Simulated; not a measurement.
# NiGe: the cost of one run

Method: DFT PBE, scalar-relativistic, plane waves, PAW.

1 further run of the same task is left out (set aside as unsound or not needed). Runs told in other sessions of the task aren't counted.

**1. Starting point**

Symmetry: Pmmn, No. 59, orthorhombic system. The conventional cell has a = 3.055 Å, b = 3.258 Å, c = 4.709 Å, α = 90.00°, β = 90.00°, γ = 90.00°. Si (site symmetry mm2) has 6 Ni at 2.35 to 2.40 Å and 4 Si at 2.68 Å in its first shell of neighbours. Ni (site symmetry mm2) has 6 Si at 2.35 to 2.40 Å and 4 Ni at 2.68 Å in its first shell of neighbours.

Structure file:

```xyz
4
Lattice="3.0553 0.0000 0.0000 0.0000 3.2583 0.0000 0.0000 0.0000 4.7094" Properties=species:S:1:pos:R:3 pbc="T T T"
Si    1.5276    1.6292    3.9709
Si    0.0000    0.0000    0.7385
Ni    1.5276    1.6292    1.6121
Ni    0.0000    0.0000    3.0973
```

It is the result of an earlier relaxation at this level (volume 11.72 Å³/atom; gap on the mesh: none (metal)).

**2. The substitution Si → Ge**

NiGe starts from the relaxed positions of SiNi, with all lengths scaled by 1.025, a guess from tabulated radii. Atoms that may carry a moment start with parallel spins.

**3. A first look at the start (NiGe)**

input.yaml

```yaml
crystal:
  lattice:
    - [3.1322289429, 0.0, 0.0]
    - [0.0, 3.3403733542, 0.0]
    - [0.0, 0.0, 4.827992991]
  atoms:
    - { symbol: Ge, position: [0.5, 0.5, 0.8431827248] }
    - { symbol: Ge, position: [0.0, 0.0, 0.1568172752] }
    - { symbol: Ni, position: [0.5, 0.5, 0.342305983], spin: 2.0 }
    - { symbol: Ni, position: [0.0, 0.0, 0.657694017], spin: 2.0 }
basis:
  ecutwfc: 420
kpoints:
  mp_grid: { grid: [6, 6, 4] }
hamiltonian:
  xc: pbe
scf:
  occupations: { method: gaussian, width: 0.1 }
  lower_state_search: "off"
output:
  forces: true
  stress: true
  eigenvalues: true
  populations: true
magnetization:
  spin_polarized: true
```

Command:

```sh
dft run input.yaml --threads 1 --pin off --max-ram 2560MiB --backend cpu --events-out ev --progress --plain --runs-dir out
```

**Question.** How long does this run take on 1 thread of Arm Neoverse V2, shared host, and how much memory does it need?

About 17 s, with a peak of 0.41 GiB.
